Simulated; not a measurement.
# CoMo (P-6m2): further runs, part 2 of 2

Earlier steps stand in the parts before.

### Step 5. Single point, PBE, collinear spin, ferromagnetic start

Input file input.yaml:

```yaml
crystal:
  lattice:
    - [2.6949279053, 0.0, 0.0]
    - [-1.3474639526, 2.3338760273, 0.0]
    - [0.0, 0.0, 4.183618]
  atoms:
    - { symbol: Mo, position: [0.3333333333, 0.6666666667, 0.0], spin: 0.7333333333 }
    - { symbol: Co, position: [0.6666666667, 0.3333333333, 0.5], spin: 1.4666666667 }
hamiltonian:
  xc: pbe
  pseudopotentials: { kind: paw }
magnetization:
  spin_polarized: true
  initial_magnetization: 2.2
  spin_locking: { lock_magnetization: hard }
kpoints:
  mp_grid: { grid: [9, 9, 6] }
scf:
  occupations: { method: fermi_dirac, width: 0.05 }
  lower_state_search: "off"
output:
  forces: true
  stress: true
  eigenvalues: true
  write_density: true
  write_potential: true
  elf: true
  volumetric_format: npy
```

Potentials or basis: built-in PAW.

Command:

```bash
$ dft run input.yaml --threads 2 --pin off --max-ram 5632MiB --backend cpu --events-out ev --progress --plain --runs-dir out
```

Standard output:

```text
Warning: output.stress: scf.convergence.dr2_threshold = 1e-7 eV (the SCF's general default) is looser than the 2e-10 eV advised for a printed stress (1e-10 eV for each atom of the cell: 2). What an SCF threshold leaves in a stress goes as its square root, and in the free energy as the threshold itself, and one threshold admits the most on a small cell: of the crystals measured, under no hybrid functional and no lock of the moments, on runs that ended without the residual-converged pass, on stresses that held no estimate of that error, the worst erred by over 100 MPa in a component at 1e-7 eV an atom and by under 5 at 1e-10. Set scf.convergence.dr2_threshold to 2e-10 eV or tighter. The threshold is an SCF's pass mark: one that does not reach it within its budget of iterations ends unconverged, or closes short of it on a stop that the run arms, and scf.convergence.dr2_threshold's page says what that costs each kind of run
Warning: RAYON_NUM_THREADS=2 ignored (pool sized by the plan → 2); use --threads N
Engine: dft, aarch64-unknown-linux-gnu
Pseudopotentials: kind: paw
Pseudopotential: Mo, paw, valence charge 14, recommended cutoff 420 eV (normal), Mo.paw
Pseudopotential: Co, paw, valence charge 17, recommended cutoff 420 eV (normal), Co.paw
Functional definition: PBE
  parameter kappa = 0.804
  parameter beta = 0.06672455060314922
  exchange = pbe_x(kappa = kappa, mu = beta*pi^2/3)
  correlation = pbe_c(beta = beta)
Crystal: 2 atoms, lattice volume = 26.313 Å³
Basis set: ecut = 420 eV, 535 PW (Γ), exchange–correlation on 40×40×60 points (8 copies of the dense FFT grid, shifted against one another)
Bands: 21, of which v1, the nominal top of the filled ones, is band 16 counted from 1 (15 counted from 0)
Symmetry: 12 space group operations
Space group: P-6m2 (ITA 187), of the structure as read, at distance tolerance 3.0e-5 Å
Magnetic group: BNS 187.209 (UNI 1439), of the structure as read, at distance tolerance 3.0e-5 Å
k-points: 48 of 486 (time reversal used)
Non-local potential: Mo, projectors of the file, l = 0: 3, l = 1: 2, l = 2: 2, l = 3: 1
Non-local potential: Co, projectors of the file, l = 0: 3, l = 1: 2, l = 2: 3, l = 3: 1
PAW form: soft (Blöchl's): semilocal exchange-correlation on the pseudo side does not see the compensation charge
PAW one-centre angular grid: Mo, 590 points (default); XC on 64 Gauss nodes
PAW one-centre angular grid: Co, 590 points (default); XC on 64 Gauss nodes
Initial density: superposition of atomic densities (chi_scale 0.1, normalization cell)
Starting moments: Σ|m| = 2.2 μB on 2 of 2 sites
Initial wavefunctions: pseudopotential atomic-orbital guess
Functional: x = pbe(κ = 0.804, μ = 0.2195149727645171), c = pbe(β = 0.06672455060314922)
SCF iter   1: F=—  HF=-10083.200420 eV  |F-HF|=—  |Δ(HF+E_count)|=         —  Δρ=1.36e-1 (↑9.00e-2 ↓1.36e-1)  dr2=1.86e1  dr2_m=2.75e-1  M=2.200 μB ∫|m|=2.200 μB  β_m=0.30  ethr=3.10e-3  ⟨swp⟩=4.7  Hψ=7936  notcnv=0
preconditioner: auto → none  [metal: Δε(μ)=0.028 eV  Ē_g=8.207 eV  σ=0.050 eV  W_gap=0.14  n_scr=8 (ndim 8)  ℏωp=28.0 eV  f_vac=0.000  D(μ)=1.67/eV (n_scr^D=22)  sad-step TF]
SCF iter   2: F=—  HF=-10082.132416 eV  |F-HF|=—  |Δ(HF+E_count)|=    1.07e0  Δρ=1.28e-1 (↑6.99e-2 ↓1.28e-1)  dr2=5.44e0  dr2_m=3.25e-1  M=2.200 μB ∫|m|=2.201 μB  β_m=0.25  ethr=3.10e-3  ⟨swp⟩=2.9  Hψ=4941  notcnv=0  defer=51
SCF iter   3: F=—  HF=-10081.425672 eV  |F-HF|=—  |Δ(HF+E_count)|=   7.07e-1  Δρ=5.42e-2 (↑2.20e-2 ↓5.42e-2)  dr2=5.42e-1  dr2_m=1.90e-1  M=2.200 μB ∫|m|=2.201 μB  β_m=0.35  ethr=3.10e-3  ⟨swp⟩=2.3  Hψ=4014  notcnv=0  defer=42
SCF iter   4: F=—  HF=-10081.369453 eV  |F-HF|=—  |Δ(HF+E_count)|=   5.62e-2  Δρ=2.86e-2 (↑1.16e-2 ↓2.86e-2)  dr2=1.06e-1  dr2_m=8.48e-2  M=2.200 μB ∫|m|=2.202 μB  β_m=0.55  ethr=1.75e-3  ⟨swp⟩=2.2  Hψ=3452  notcnv=0  defer=39
SCF iter   5: F=—  HF=-10081.385653 eV  |F-HF|=—  |Δ(HF+E_count)|=   1.62e-2  Δρ=1.29e-2 (↑3.34e-3 ↓1.29e-2)  dr2=2.39e-2  dr2_m=1.53e-2  M=2.200 μB ∫|m|=2.206 μB  β_m=0.59  ethr=3.43e-4  ⟨swp⟩=2.0  Hψ=2697  notcnv=0  defer=39
SCF iter   6: F=—  HF=-10081.387525 eV  |F-HF|=—  |Δ(HF+E_count)|=   1.87e-3  Δρ=3.77e-3 (↑3.77e-3 ↓2.11e-3)  dr2=5.41e-3  dr2_m=3.08e-4  M=2.200 μB ∫|m|=2.209 μB  β_m=0.80  ethr=7.71e-5  ⟨swp⟩=2.0  Hψ=2729  notcnv=0  defer=39
SCF iter   7: F=—  HF=-10081.387916 eV  |F-HF|=—  |Δ(HF+E_count)|=   3.91e-4  Δρ=1.63e-3 (↑1.63e-3 ↓1.02e-3)  dr2=1.22e-3  dr2_m=3.10e-5  M=2.200 μB ∫|m|=2.210 μB  β_m=0.80  ethr=1.75e-5  ⟨swp⟩=1.4  Hψ=2234  notcnv=0  defer=39
SCF iter   8: F=—  HF=-10081.387886 eV  |F-HF|=—  |Δ(HF+E_count)|=   2.96e-5  Δρ=1.37e-3 (↑3.95e-4 ↓1.37e-3)  dr2=9.57e-4  dr2_m=5.88e-5  M=2.200 μB ∫|m|=2.210 μB  β_m=0.67  ethr=3.95e-6  ⟨swp⟩=1.6  Hψ=2177  notcnv=0  defer=39
SCF iter   9: F=—  HF=-10081.387855 eV  |F-HF|=—  |Δ(HF+E_count)|=   3.12e-5  Δρ=9.08e-4 (↑3.11e-4 ↓9.08e-4)  dr2=4.11e-4  dr2_m=2.19e-5  M=2.200 μB ∫|m|=2.210 μB  β_m=0.83  ethr=3.09e-6  ⟨swp⟩=1.0  Hψ=2012  notcnv=0  defer=39
SCF iter  10: F=—  HF=-10081.387833 eV  |F-HF|=—  |Δ(HF+E_count)|=   2.25e-5  Δρ=1.54e-4 (↑5.15e-5 ↓1.54e-4)  dr2=1.08e-5  dr2_m=6.76e-7  M=2.200 μB ∫|m|=2.210 μB  β_m=0.84  ethr=1.33e-6  ⟨swp⟩=1.0  Hψ=1977  notcnv=0  defer=39
SCF iter  11: F=—  HF=-10081.387840 eV  |F-HF|=—  |Δ(HF+E_count)|=   7.67e-6  Δρ=3.20e-5 (↑8.18e-6 ↓3.20e-5)  dr2=7.58e-7  dr2_m=6.40e-8  M=2.200 μB ∫|m|=2.210 μB  β_m=0.67  ethr=3.49e-8  ⟨swp⟩=1.0  Hψ=2013  notcnv=0  defer=39
iter 12 met the thresholds in force, and the SCF goes on: an eigenvalue changes by 0.59 meV, over its tolerance of 0.50 meV (output.eigenvalues, Limitations)
SCF iter  12: F=-10081.387840 eV  HF=-10081.387840 eV  |F-HF|=7.93e-9  |Δ(HF+E_count)|=   6.67e-8  Δρ=6.38e-6 (↑4.38e-6 ↓6.38e-6)  dr2=1.29e-8  dr2_m=1.74e-9  M=2.200 μB ∫|m|=2.210 μB  β_m=0.84  ethr=3.23e-10  ⟨swp⟩=8.3  Hψ=11873  notcnv=0
SCF iter  13: F=-10081.387840 eV  HF=-10081.387840 eV  |F-HF|=1.09e-10  |Δ(HF+E_count)|=   2.77e-9  Δρ=1.14e-6 (↑3.94e-7 ↓1.14e-6)  dr2=1.11e-10  dr2_m=1.15e-10  M=2.200 μB ∫|m|=2.210 μB  ethr=4.18e-11  ⟨swp⟩=5.0  Hψ=9710  notcnv=0
SCF 1 converged in 13 iterations: F = -10081.387840 eV  dr2 = 1.11e-10
SCF converged after 13 iterations
Stability checked in part: among states of this total moment the steps that led to this state did not find it unstable. No probe was made; neither looks for a lower state of another moment (fixed_total_moment; see scf.lower_state_search)
an eigenvalue changed by more than its tolerance at an iteration that met the thresholds in force, so the SCF went on 1 time: the last check found none over its tolerance
Magnetization: 2.2000 μB (16.6000 up, 14.4000 down)
Absolute magnetization: 2.2103 μB (∫|ρ↑−ρ↓|, with the PAW one-centre terms)
Spin contamination: 0.0292 ħ² per cell (⟨S²⟩ above its minimum at these occupations)
Per-site moments (μB) at R_I (Å): [(0.44971609922713274, 1.0753949918523074), (1.590729184229224, 1.0753949918523074)]
Free energy (F): -10081.387840 eV
Harris-Foulkes:  -10081.387840 eV  (|F-HF|=1.09e-10)
Internal energy: -10081.367102 eV  (E = F + TS)
E sigma→0 (E₀):  -10081.377471 eV
Entropy (-TS):   -0.020739 eV (-10.369 meV/atom)
Fermi energy:    20.171464 (↑ 20.675944, ↓ 19.666984) eV
--- Per-component energies (eV) ---
  E_band       = -284.924872
  E_kinetic    = 897.286161
  E_local      = -3826.350039  (includes V_loc(G=0)·N_el)
  E_nonlocal   = 597.838613
  E_hartree    = 1557.185387
  E_xc         = -343.122681
  E_vxc        = -435.053223  (∫ρ·V_xc dr)
  E_paw        = -4716.766565  (= ΣΔE_a)
  E_vpaw       = -633.017817  (= ΣTr[D̂ρ^β])
  E_aug_tail   = 0.000129  (compensation charges beyond the density's cutoff)
  E_ewald      = -4247.438106
  E_smearing   = -0.020739  (= −TS)
  E_closure    = -0.000000  (closes the sum)
  Σ components = -10081.387840   (vs F -10081.387840, Δ=0.00e0)
--- Forces (eV/Å), atoms counted from 1 ---
  atom   1  Mo    -0.00000000     0.00000000     0.00000000
  atom   2  Co     0.00000000     0.00000000     0.00000000
  max |Σ_I F_I| component: 1.82e-17 eV/Å
--- Stress (GPa, compression-positive) ---
        8.285207       0.000000       0.000000
        0.000000       8.285207       0.000000
        0.000000       0.000000      13.265150
  P = ⅓ Tr σ = 9.9452 GPa (99.452 kbar)
--- Band table (eV; the first three rows and the last of 96) ---
  k-point 0 ↑: bands = ["-75.9441", "-40.8090", "-39.2286", "-39.2286", "-39.0450", "-14.9316", "-14.0687", "-14.0687", "12.0749", "14.8896", "17.4823", "17.4823", "18.0741", "18.3273", "18.3273", "19.3903", "19.3903", "21.2982", "22.8161", "22.8161", "29.9875"]
  k-point 1 ↑: bands = ["-75.9440", "-40.8126", "-39.2286", "-39.2286", "-39.0404", "-14.9397", "-14.0687", "-14.0687", "12.3921", "14.9360", "17.4407", "17.4407", "17.9345", "18.2305", "18.2305", "19.5650", "19.5650", "20.4744", "22.8087", "22.8087", "30.9252"]
  k-point 2 ↑: bands = ["-75.9440", "-40.8198", "-39.2286", "-39.2286", "-39.0312", "-14.9559", "-14.0688", "-14.0688", "13.2568", "14.9188", "17.3847", "17.3847", "17.5884", "18.0450", "18.0450", "19.0264", "19.8985", "19.8985", "22.7722", "22.7722", "32.4843"]
  k-point 47 ↓: bands = ["-74.0796", "-40.1799", "-37.4110", "-37.4020", "-37.4002", "-14.7781", "-14.7713", "-14.3370", "16.6807", "16.9202", "17.6345", "17.8924", "18.6108", "18.9322", "20.1899", "20.2637", "21.3661", "22.9827", "25.5888", "28.6851", "30.1358"]
```

rho_z.tsv:

```text
# z_ang	rho[e/angstrom^3]	rho_spin[e/angstrom^3]
# format = dft-planar-average/11
# lattice	2.694927905	-0.000000000	0.000000000
# lattice	-1.347463953	2.333876027	0.000000000
# lattice	0.000000000	0.000000000	4.183618000
# sites	2
# site	42	0.000000000	1.555917352	0.000000000
# site	27	1.347463953	0.777958676	2.091809000
0.000000	1.805841e0	8.068954e-2
0.139454	1.739132e0	7.544160e-2
0.278908	1.539998e0	6.286423e-2
0.418362	1.234759e0	4.978554e-2
0.557816	8.967452e-1	3.857531e-2
0.697270	6.134219e-1	2.910173e-2
[... 22 lines left out ...]
3.904710	1.539998e0	6.286423e-2
4.044164	1.739132e0	7.544160e-2
```

v_z.tsv:

```text
# z_ang	v_es[eV]	v_tot_up[eV]	v_tot_dn[eV]
# format = dft-planar-average/11
# xc	pbe
# density_cutoff_ev	1680
# datasets	Mo=:simpson_from_first_knot:soft	Co=:simpson_from_first_knot:soft
# lattice	2.694927905	-0.000000000	0.000000000
# lattice	-1.347463953	2.333876027	0.000000000
# lattice	0.000000000	0.000000000	4.183618000
# sites	2
# site	42	0.000000000	1.555917352	0.000000000
# site	27	1.347463953	0.777958676	2.091809000
0.000000	-6.138056e0	-2.288428e1	-2.231572e1
0.139454	-5.242035e0	-2.178958e1	-2.124597e1
0.278908	-2.670076e0	-1.862783e1	-1.814763e1
0.418362	1.240083e0	-1.378208e1	-1.337155e1
0.557816	5.941947e0	-7.929903e0	-7.583809e0
0.697270	1.069387e1	-2.019029e0	-1.726042e0
[... 22 lines left out ...]
3.904710	-2.670076e0	-1.862783e1	-1.814763e1
4.044164	-5.242035e0	-2.178958e1	-2.124597e1
```


Results:

* Free energy: -10081.3878 eV
* Pressure: 9.9 GPa
* Net moment: 2.20 μB per cell
* Absolute moment: 2.21 μB per cell
* Site moments: Mo +0.45; Co +1.59 μB

Caveat: the total moment is fixed, so each spin has its own Fermi level; the thresholds are loose for stress.

### Step 6. The runs side by side

```tsv
spin	fixed moment (μB)	pressure (GPa)	moment (μB)
collinear, program default start	0.0	0.6	0.00
collinear, ferromagnetic start	0.8	2.1	0.80
collinear, ferromagnetic start	1.5	5.2	1.50
collinear, ferromagnetic start	2.2	9.9	2.20
```

Alike in all rows: task single point; level PBE; potentials or basis built-in PAW; cell as given; k mesh 9 × 9 × 6; cutoff (eV) 420; smearing fermi-dirac 0.05 eV.

Caveats: the total moment is fixed, so each spin has its own Fermi level; the thresholds are loose for stress.

Absolute energies hang on the potentials; compare differences alone.

A run of the PBE single point behind this (2 atoms in its input) took 6.2 s of wall time on 2 threads of Arm Neoverse V1, with a peak memory of 0.34 GiB. The host was shared with other jobs. The program was a development build.
